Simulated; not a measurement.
# Ir: magnetic states

The task, for Ir: make a base run at the listed cell, then find which magnetic order is lowest.

Program: an electronic-structure code. Level of theory: DFT r2SCAN, scalar-relativistic, plane waves, PAW. These are calculated values, not measurements.

1 further run of the same task is left out (it didn't finish). Runs told in other sessions of the task aren't counted.

## (1) The system as given

The structure is orthorhombic, space group Pmma (No. 51). Conventional cell: a = 12.238 Å, b = 2.233 Å, c = 7.193 Å, α = 90.00°, β = 90.00°, γ = 90.00°. Ir (site symmetry mm2) is surrounded by 2 Ir at 2.23 Å.

Coordinates:

```
Ir
1.0
    12.23846    0.00000    0.00000
     0.00000    2.23343    0.00000
     0.00000    0.00000    7.19300
Ir
2
Direct
  0.25000 0.00000 0.16399
  0.75000 0.00000 0.83601
```

The structure comes from the Materials Project (structure only); it is used as listed.

## (2) Probe: one point at the start

Input file input.yaml:

```yaml
crystal:
  lattice:
    - [12.23845525, 0.0, 0.0]
    - [0.0, 2.23343126, 0.0]
    - [0.0, 0.0, 7.1930008]
  atoms:
    - { symbol: Ir, position: [0.25, 0.0, 0.1639884], spin: 1.0 }
    - { symbol: Ir, position: [0.75, 0.0, 0.8360116], spin: 1.0 }
basis:
  ecutwfc: 500
kpoints:
  mp_grid: { grid: [2, 8, 4] }
hamiltonian:
  xc: r2scan
scf:
  occupations: { method: gaussian, width: 0.1 }
output:
  forces: true
  stress: true
  eigenvalues: true
  populations: true
magnetization:
  spin_polarized: true
```

Command:

```
$ dft run input.yaml --threads 1 --pin off --max-ram 2560MiB --backend cpu --events-out ev --progress --plain --runs-dir out
```

Standard output:

```text
[... 45 lines left out ...]
SCF 1 converged in 14 iterations: F = -23889.111611 eV  dr2 = 3.15e-9
the search or the solves at the SCF's close seem to have found levels that the self-consistency loop had missed (the run counts 2). By its estimate they hold under 1e-12 electrons; where the run keeps them, the occupations were computed again with them
this state was not tested for a lower state beside it, because the mixer in use, unlike msr1, does not test its closes by its own steps (another_mixer; see scf.mixing.algorithm and scf.lower_state_search)
SCF converged after 14 iterations
Magnetization: 2.9993 μB (18.4997 up, 15.5003 down)
Absolute magnetization: 3.0025 μB (∫|ρ↑−ρ↓|, with the PAW one-centre terms)
Spin contamination: 0.0066 ħ² per cell (⟨S²⟩ above its minimum at these occupations)
Per-site moments (μB) at R_I (Å): [(1.0459500362347889, 0.9212903947500001), (1.0459500362347887, 0.9212903947500001)]
Free energy (F): -23889.111611 eV
Harris-Foulkes:  -23889.111611 eV  (|F-HF|=6.29e-9)
Internal energy: -23889.111435 eV  (E = F + TS)
E sigma→0 (E₀):  -23889.111523 eV
Entropy (-TS):   -0.000176 eV (-0.088 meV/atom)
Fermi energy:    -1.424641 eV
--- Per-component energies (eV) ---
  E_band       = -1069.640996
  E_kinetic    = 1238.916226
  E_local      = -8634.245429  (includes V_loc(G=0)·N_el)
  E_nonlocal   = 157.599014
  E_hartree    = 3632.843674
  E_xc         = -502.193600
  E_vxc        = -656.807303  (∫ρ·V_xc dr)
  E_paw        = -18502.219105  (= ΣΔE_a)
  E_vpaw       = -483.676844  (= ΣTr[D̂ρ^β])
  E_aug_tail   = -0.000029  (compensation charges beyond the density's cutoff)
  E_vtau       = 42.882792  (kinetic-family band-sum trace: ∫τ·v_τ [+ j·A + Jᵃ·Aᵃ] dr)
  E_ewald      = -1279.178398
  E_core_change = -0.633787  (= ΣΔE_core)
  E_smearing   = -0.000176  (= −TS)
  E_closure    = 0.000000  (closes the sum)
  Σ components = -23889.111611   (vs F -23889.111611, Δ=0.00e0)
--- Forces (eV/Å), atoms counted from 1 ---
  atom   1  Ir     0.00000000     0.00000000    -0.00179831
  atom   2  Ir     0.00000000     0.00000000     0.00179831
  max |Σ_I F_I| component: 2.17e-19 eV/Å
--- Stress (GPa, compression-positive) ---
       -0.030558       0.000000       0.000000
        0.000000       5.334842       0.000000
        0.000000       0.000000      -0.016806
  P = ⅓ Tr σ = 1.7625 GPa (17.625 kbar)
--- Band table (eV; the first three rows and the last of 60) ---
  k-point 0 ↑: bands = ["-95.7600", "-95.7600", "-51.9899", "-51.9899", "-51.9897", "-51.9897", "-51.0751", "-51.0751", "-9.3749", "-9.3746", "-4.3495", "-4.3028", "-4.0955", "-4.0930", "-4.0911", "-4.0888", "0.4088", "0.4088", "0.4088", "0.4088", "1.1857", "1.6614"]
  k-point 1 ↑: bands = ["-95.7600", "-95.7600", "-51.9899", "-51.9899", "-51.9897", "-51.9897", "-51.0751", "-51.0751", "-9.3749", "-9.3746", "-4.3391", "-4.2974", "-4.0935", "-4.0931", "-4.0901", "-4.0893", "0.4088", "0.4088", "0.4088", "0.4088", "1.2486", "1.4648"]
  k-point 2 ↑: bands = ["-95.7600", "-95.7600", "-51.9899", "-51.9899", "-51.9897", "-51.9897", "-51.0751", "-51.0751", "-9.3748", "-9.3746", "-4.3282", "-4.2927", "-4.0930", "-4.0918", "-4.0913", "-4.0873", "0.4088", "0.4088", "0.4088", "0.4088", "1.2976", "1.3275"]
  k-point 29 ↓: bands = ["-94.6561", "-94.6561", "-52.9303", "-52.9303", "-50.5116", "-50.5116", "-50.5115", "-50.5115", "-5.9777", "-5.9777", "-5.9772", "-5.9772", "-0.8696", "-0.8696", "-0.8678", "-0.8678", "0.3504", "0.3504", "4.7325", "4.7325", "9.5466", "9.5466"]
--- Löwdin populations: 2 sites ---
  site symbol       q [e]    m [muB]
     0     Ir     16.9361     1.4707
     1     Ir     16.9361     1.4707
  spilling = 0.003756 (of n_electrons = 34.000000)
```

Wall time 52 s (1 thread of Intel Xeon at 2.70GHz, shared host); peak memory 0.97 GiB.

By site:

| atom | moment in the atom's sphere (μB) | Löwdin electrons |
| --- | --- | --- |
| Ir1 | 1.05 | 16.94 |
| Ir2 | 1.05 | 16.94 |

From the probe: pressure 1.8 GPa, largest force 0.00 eV/Å, gap on this mesh none (metal). By this gap the next run takes a mesh of 4×18×6.

## (3) Base run on a denser mesh

Input file input.yaml:

```yaml
crystal:
  lattice:
    - [12.23845525, 0.0, 0.0]
    - [0.0, 2.23343126, 0.0]
    - [0.0, 0.0, 7.1930008]
  atoms:
    - { symbol: Ir, position: [0.25, 0.0, 0.1639884], spin: 1.15 }
    - { symbol: Ir, position: [0.75, 0.0, 0.8360116], spin: 1.15 }
basis:
  ecutwfc: 500
kpoints:
  mp_grid: { grid: [4, 18, 6] }
hamiltonian:
  xc: r2scan
scf:
  occupations: { method: gaussian, width: 0.1 }
output:
  forces: true
  stress: true
  eigenvalues: true
  populations: true
magnetization:
  spin_polarized: true
```

Command:

```
$ dft run input.yaml --threads 1 --pin off --max-ram 2560MiB --backend cpu --events-out ev --progress --plain --runs-dir out
```

Standard output:

```text
Warning: RAYON_NUM_THREADS=1 ignored (pool sized by the plan → 1); use --threads N
Engine: dft, x86_64-unknown-linux-gnu
Pseudopotentials: kind: paw
Pseudopotential: Ir, paw, valence charge 17, recommended cutoff 500 eV (meta_gga), Ir.paw
Functional definition: r2SCAN
  parameter k0 = 0.174
  parameter k1 = 0.065
  parameter a1 = 4.9479
  exchange = r2scan_x(k0 = k0, k1 = k1, a1 = a1)
  correlation = r2scan_c
Crystal: 2 atoms, lattice volume = 196.612 Å³
Basis set: ecut = 500 eV, 4963 PW (Γ), exchange–correlation on 360×72×216 points (64 copies of the dense FFT grid, shifted against one another)
Bands: 23, of which v1, the nominal top of the filled ones, is band 17 counted from 1 (16 counted from 0)
Symmetry: 8 space group operations
Space group: Pmma (ITA 51), of the structure as read, at distance tolerance 5.8e-5 Å
Magnetic group: BNS 51.289 (UNI 387), of the structure as read, at distance tolerance 5.8e-5 Å
k-points: 120 of 432
Non-local potential: Ir, projectors of the file, l = 0: 3, l = 1: 2, l = 2: 2, l = 3: 1
PAW form: soft (Blöchl's): semilocal exchange-correlation on the pseudo side does not see the compensation charge
PAW frozen core: Ir, regenerated for the run's functional (the file was generated under x = pbe(κ = 0.804, μ = 0.2195149727645171), c = pbe(β = 0.06672455060314922))
PAW one-centre angular grid: Ir, 590 points (default); XC on 160 Gauss nodes
Initial density: superposition of atomic densities (neutral atoms: chi_scale 0, normalization atom)
Starting moments: Σ|m| = 2.3 μB on 2 of 2 sites
Initial wavefunctions: pseudopotential atomic-orbital guess
Functional: x = r2scan, c = r2scan; τ floored in thin density (d = 2e-4 eV/Å³)
iter 1 solved again at ethr=1.19e-3 eV; its pass at ethr=3.10e-3 eV (dr2=4.05e-1 eV) is discarded
SCF iter   1: F=—  HF=-23888.379492 eV  |F-HF|=—  |Δ(HF+E_count)|=         —  Δρ=1.23e-2 (↑1.23e-2 ↓9.69e-3)  dr2=3.03e-1  dr2_τ=1.89e-2  dr2_m=1.23e-1  M=2.031 μB ∫|m|=2.045 μB  β_m=1.00  ethr=1.19e-3  ⟨swp⟩=2.0  Hψ=36187  notcnv=0
Mixer restart at iter 1: flushing history
preconditioner: auto → LDOS  [metal: Δε(μ)=0.000 eV  Ē_g=6.668 eV  σ=0.100 eV  W_gap=0.00  n_scr=30 (ndim 8)  ℏωp=11.2 eV  f_vac=0.615  D(μ)=6.16/eV (n_scr^D=40)]
spin=Collinear: LDOS preconditioning applied to the charge; magnetization (m = ρ↑ − ρ↓) channel mixes plain (no charge-response kernel on spin).
SCF iter   2: F=—  HF=-23888.314425 eV  |F-HF|=—  |Δ(HF+E_count)|=   6.51e-2  Δρ=6.70e-3 (↑6.70e-3 ↓5.30e-3)  dr2=2.00e-1  dr2_τ=6.91e-3  dr2_m=7.86e-3  M=1.974 μB ∫|m|=2.004 μB  β_m=1.00  ethr=8.92e-4  ⟨swp⟩=3.2  Hψ=11792  notcnv=0  defer=72  κ⁻¹=1.0e0(r=1)
SCF iter   3: F=—  HF=-23888.783019 eV  |F-HF|=—  |Δ(HF+E_count)|=         —  Δρ=5.99e-3 (↑4.41e-3 ↓5.99e-3)  dr2=7.86e-2  dr2_τ=3.65e-3  dr2_m=1.34e-2  M=1.707 μB ∫|m|=1.765 μB  β_m=1.00  ethr=5.87e-4  ⟨swp⟩=2.4  Hψ=9404  notcnv=0  defer=226  κ⁻¹=1.0e0(r=1)
SCF iter   4: F=—  HF=-23888.959515 eV  |F-HF|=—  |Δ(HF+E_count)|=   1.76e-1  Δρ=4.20e-3 (↑3.18e-3 ↓4.20e-3)  dr2=4.20e-2  dr2_τ=1.11e-3  dr2_m=3.79e-3  M=1.570 μB ∫|m|=1.625 μB  β_m=1.00  ethr=2.31e-4  ⟨swp⟩=2.1  Hψ=7074  notcnv=0  defer=232  κ⁻¹=7.7e-2(r=2)
SCF iter   5: F=—  HF=-23889.141178 eV  |F-HF|=—  |Δ(HF+E_count)|=   1.82e-1  Δρ=1.73e-3 (↑1.37e-3 ↓1.73e-3)  dr2=3.43e-3  dr2_τ=5.58e-4  dr2_m=2.49e-3  M=1.477 μB ∫|m|=1.518 μB  β_m=1.00  ethr=1.23e-4  ⟨swp⟩=3.0  Hψ=10388  notcnv=0  defer=235  κ⁻¹=1.5e-2(r=3)
SCF iter   6: F=—  HF=-23889.151024 eV  |F-HF|=—  |Δ(HF+E_count)|=   9.85e-3  Δρ=1.00e-3 (↑6.51e-4 ↓1.00e-3)  dr2=1.69e-3  dr2_τ=7.95e-5  dr2_m=3.95e-4  M=1.536 μB ∫|m|=1.580 μB  β_m=1.00  ethr=1.01e-5  ⟨swp⟩=2.4  Hψ=8203  notcnv=0  defer=235  κ⁻¹=8.7e-3(r=4)
SCF iter   7: F=—  HF=-23889.159477 eV  |F-HF|=—  |Δ(HF+E_count)|=   8.45e-3  Δρ=3.16e-4 (↑3.16e-4 ↓1.71e-4)  dr2=2.31e-4  dr2_τ=1.09e-5  dr2_m=3.28e-5  M=1.545 μB ∫|m|=1.592 μB  β_m=1.00  ethr=4.97e-6  ⟨swp⟩=2.1  Hψ=9199  notcnv=0  defer=237  κ⁻¹=1.2e-3(r=5)
SCF iter   8: F=—  HF=-23889.160327 eV  |F-HF|=—  |Δ(HF+E_count)|=   8.50e-4  Δρ=1.84e-4 (↑1.84e-4 ↓1.61e-4)  dr2=5.98e-5  dr2_τ=6.76e-6  dr2_m=2.52e-5  M=1.542 μB ∫|m|=1.589 μB  β_m=1.00  ethr=6.80e-7  ⟨swp⟩=2.4  Hψ=8113  notcnv=0  defer=240  κ⁻¹=3.7e-4(r=6)
SCF iter   9: F=—  HF=-23889.160740 eV  |F-HF|=—  |Δ(HF+E_count)|=   4.13e-4  Δρ=1.06e-4 (↑5.79e-5 ↓1.06e-4)  dr2=1.27e-5  dr2_τ=1.21e-6  dr2_m=3.70e-6  M=1.535 μB ∫|m|=1.582 μB  β_m=1.00  ethr=1.76e-7  ⟨swp⟩=2.1  Hψ=8976  notcnv=0  defer=241  κ⁻¹=6.2e-5(r=7)
SCF iter  10: F=—  HF=-23889.160805 eV  |F-HF|=—  |Δ(HF+E_count)|=   6.52e-5  Δρ=4.87e-5 (↑4.42e-5 ↓4.87e-5)  dr2=4.72e-6  dr2_τ=3.23e-7  dr2_m=5.74e-7  M=1.535 μB ∫|m|=1.581 μB  β_m=1.00  ethr=3.72e-8  ⟨swp⟩=2.0  Hψ=8126  notcnv=0  defer=241  κ⁻¹=9.3e-6(r=8)
SCF iter  11: F=—  HF=-23889.160828 eV  |F-HF|=—  |Δ(HF+E_count)|=   2.25e-5  Δρ=8.86e-6 (↑8.86e-6 ↓5.63e-6)  dr2=1.04e-7  dr2_τ=9.21e-9  dr2_m=3.41e-8  M=1.533 μB ∫|m|=1.579 μB  β_m=1.00  ethr=1.39e-8  ⟨swp⟩=2.0  Hψ=9125  notcnv=0  defer=241  κ⁻¹=2.1e-6(r=8)
SCF iter  12: F=—  HF=-23889.160828 eV  |F-HF|=—  |Δ(HF+E_count)|=   4.41e-7  Δρ=3.44e-6 (↑2.93e-6 ↓3.44e-6)  dr2=2.26e-8  dr2_τ=1.30e-9  dr2_m=1.59e-9  M=1.533 μB ∫|m|=1.579 μB  β_m=1.00  ethr=3.05e-10  ⟨swp⟩=2.1  Hψ=9376  notcnv=0  defer=241  κ⁻¹=4.7e-7(r=8)
SCF iter  13: F=—  HF=-23889.160828 eV  |F-HF|=—  |Δ(HF+E_count)|=   1.20e-8  Δρ=1.25e-6 (↑1.10e-6 ↓1.25e-6)  dr2=3.21e-9  dr2_τ=2.39e-10  dr2_m=1.39e-10  M=1.533 μB ∫|m|=1.579 μB  β_m=1.00  ethr=6.65e-11  ⟨swp⟩=2.2  Hψ=8918  notcnv=0  defer=241  κ⁻¹=6.0e-7(r=8)
SCF iter  14: F=-23889.160828 eV  HF=-23889.160828 eV  |F-HF|=1.93e-9  |Δ(HF+E_count)|=   1.01e-8  Δρ=7.23e-7 (↑7.23e-7 ↓6.24e-7)  dr2=6.30e-10  dr2_τ=9.66e-11  dr2_m=4.87e-10  M=1.533 μB ∫|m|=1.579 μB  ethr=9.44e-12  ⟨swp⟩=4.4  Hψ=19941  notcnv=0
SCF 1 converged in 14 iterations: F = -23889.160828 eV  dr2 = 6.30e-10
this state was not tested for a lower state beside it, because the mixer in use, unlike msr1, does not test its closes by its own steps (another_mixer; see scf.mixing.algorithm and scf.lower_state_search)
SCF converged after 14 iterations
Magnetization: 1.5334 μB (17.7667 up, 16.2333 down)
Absolute magnetization: 1.5792 μB (∫|ρ↑−ρ↓|, with the PAW one-centre terms)
Spin contamination: 0.0031 ħ² per cell (⟨S²⟩ above its minimum at these occupations)
Per-site moments (μB) at R_I (Å): [(0.5477032788377593, 0.9212903947500001), (0.5477032788377593, 0.9212903947500001)]
Free energy (F): -23889.160828 eV
Harris-Foulkes:  -23889.160828 eV  (|F-HF|=1.93e-9)
Internal energy: -23889.153931 eV  (E = F + TS)
E sigma→0 (E₀):  -23889.157380 eV
Entropy (-TS):   -0.006897 eV (-3.448 meV/atom)
Fermi energy:    -1.375151 eV
--- Per-component energies (eV) ---
  E_band       = -1067.237985
  E_kinetic    = 1239.873936
  E_local      = -8637.320128  (includes V_loc(G=0)·N_el)
  E_nonlocal   = 157.088106
  E_hartree    = 3635.086092
  E_xc         = -502.043829
  E_vxc        = -656.391258  (∫ρ·V_xc dr)
  E_paw        = -18502.025895  (= ΣΔE_a)
  E_vpaw       = -483.422257  (= ΣTr[D̂ρ^β])
  E_aug_tail   = -0.000029  (compensation charges beyond the density's cutoff)
  E_vtau       = 42.761650  (kinetic-family band-sum trace: ∫τ·v_τ [+ j·A + Jᵃ·Aᵃ] dr)
  E_ewald      = -1279.178398
  E_core_change = -0.633787  (= ΣΔE_core)
  E_smearing   = -0.006897  (= −TS)
  E_closure    = -0.000000  (closes the sum)
  Σ components = -23889.160828   (vs F -23889.160828, Δ=0.00e0)
--- Forces (eV/Å), atoms counted from 1 ---
  atom   1  Ir     0.00000000     0.00000000    -0.00177019
  atom   2  Ir     0.00000000     0.00000000     0.00177019
  max |Σ_I F_I| component: 2.17e-19 eV/Å
--- Stress (GPa, compression-positive) ---
       -0.029660       0.000000       0.000000
        0.000000       2.790818       0.000000
        0.000000       0.000000      -0.016068
  P = ⅓ Tr σ = 0.9150 GPa (9.150 kbar)
--- Band table (eV; the first three rows and the last of 240) ---
  k-point 0 ↑: bands = ["-95.4813", "-95.4813", "-51.5882", "-51.5882", "-51.5881", "-51.5881", "-50.8839", "-50.8839", "-9.4226", "-9.4223", "-4.1410", "-4.0911", "-3.7248", "-3.7219", "-3.7202", "-3.7173", "0.8659", "0.8659", "0.8660", "0.8660", "1.3019", "1.8003", "1.8672"]
  k-point 1 ↑: bands = ["-95.4813", "-95.4813", "-51.5882", "-51.5882", "-51.5881", "-51.5881", "-50.8839", "-50.8838", "-9.4226", "-9.4223", "-4.1354", "-4.0883", "-3.7237", "-3.7220", "-3.7191", "-3.7180", "0.8659", "0.8659", "0.8660", "0.8660", "1.3335", "1.6908", "1.7572"]
  k-point 2 ↑: bands = ["-95.4813", "-95.4813", "-51.5882", "-51.5881", "-51.5881", "-51.5881", "-50.8839", "-50.8839", "-9.4225", "-9.4223", "-4.1239", "-4.0830", "-3.7221", "-3.7215", "-3.7196", "-3.7168", "0.8659", "0.8659", "0.8660", "0.8660", "1.4069", "1.4999", "1.5720"]
  k-point 119 ↓: bands = ["-94.7772", "-94.7772", "-53.2667", "-53.2667", "-50.6173", "-50.6173", "-50.6171", "-50.6171", "-6.3621", "-6.3621", "-6.3616", "-6.3616", "-1.0023", "-1.0023", "-1.0006", "-1.0006", "0.2113", "0.2113", "4.6186", "4.6186", "9.4965", "9.4965", "10.0340"]
--- Löwdin populations: 2 sites ---
  site symbol       q [e]    m [muB]
     0     Ir     16.9472     0.7706
     1     Ir     16.9472     0.7706
  spilling = 0.003105 (of n_electrons = 34.000000)
```

Wall time 2.8 min (1 thread of Intel Xeon at 2.70GHz, shared host); peak memory 1.4 GiB.

Per atom:

| atom | moment in the atom's sphere (μB) | Löwdin electrons |
| --- | --- | --- |
| Ir1 | 0.55 | 16.95 |
| Ir2 | 0.55 | 16.95 |

Result: -11944.5787 eV/atom at zero smearing, pressure 0.92 GPa and no gap on the mesh. Site moments in spheres: Ir +0.55 (×2) μB; cell moment 1.53 μB. The log warns that the state wasn't tested for a lower one.

## (4) Magnetic start: no spin polarisation

Input file input.yaml:

```yaml
crystal:
  lattice:
    - [12.23845525, 0.0, 0.0]
    - [0.0, 2.23343126, 0.0]
    - [0.0, 0.0, 7.1930008]
  atoms:
    - { symbol: Ir, position: [0.25, 0.0, 0.1639884] }
    - { symbol: Ir, position: [0.75, 0.0, 0.8360116] }
basis:
  ecutwfc: 500
kpoints:
  mp_grid: { grid: [4, 18, 6] }
hamiltonian:
  xc: r2scan
scf:
  occupations: { method: gaussian, width: 0.1 }
  lower_state_search: "off"
output:
  forces: true
  stress: true
  eigenvalues: true
```

Command:

```
$ dft run input.yaml --threads 1 --pin off --max-ram 2560MiB --backend cpu --events-out ev --progress --plain --runs-dir out
```

Standard output (excerpt; [...] marks lines left out):

```text
Warning: RAYON_NUM_THREADS=1 ignored (pool sized by the plan → 1); use --threads N
[...]
[... 3 set-up lines as earlier in the session ...]
[...]
Crystal: 2 atoms, lattice volume = 196.612 Å³
Basis set: ecut = 500 eV, 4963 PW (Γ), exchange–correlation on 360×72×216 points (64 copies of the dense FFT grid, shifted against one another)
[...]
Entropy (-TS):   -0.039658 eV (-19.829 meV/atom)
Fermi energy:    -1.581715 eV
[...]
--- Forces (eV/Å), atoms counted from 1 ---
  atom   1  Ir     0.00000000     0.00000000    -0.00177702
  atom   2  Ir     0.00000000     0.00000000     0.00177702
[...]
--- Stress (GPa, compression-positive) ---
       -0.030963       0.000000       0.000000
        0.000000       2.019127       0.000000
        0.000000       0.000000      -0.016480
  P = ⅓ Tr σ = 0.6572 GPa (6.572 kbar)
--- Band table (eV; the first three rows and the last of 120) ---
[... band rows left out ...]
[...]
```

It took 42 s on 1 thread of Intel Xeon at 2.70GHz, shared host; peak memory 1 GiB.

Read-out: -11944.5102 eV/atom at zero smearing, pressure 0.66 GPa and no gap on the mesh.

(Continued in part 2 of 4.)
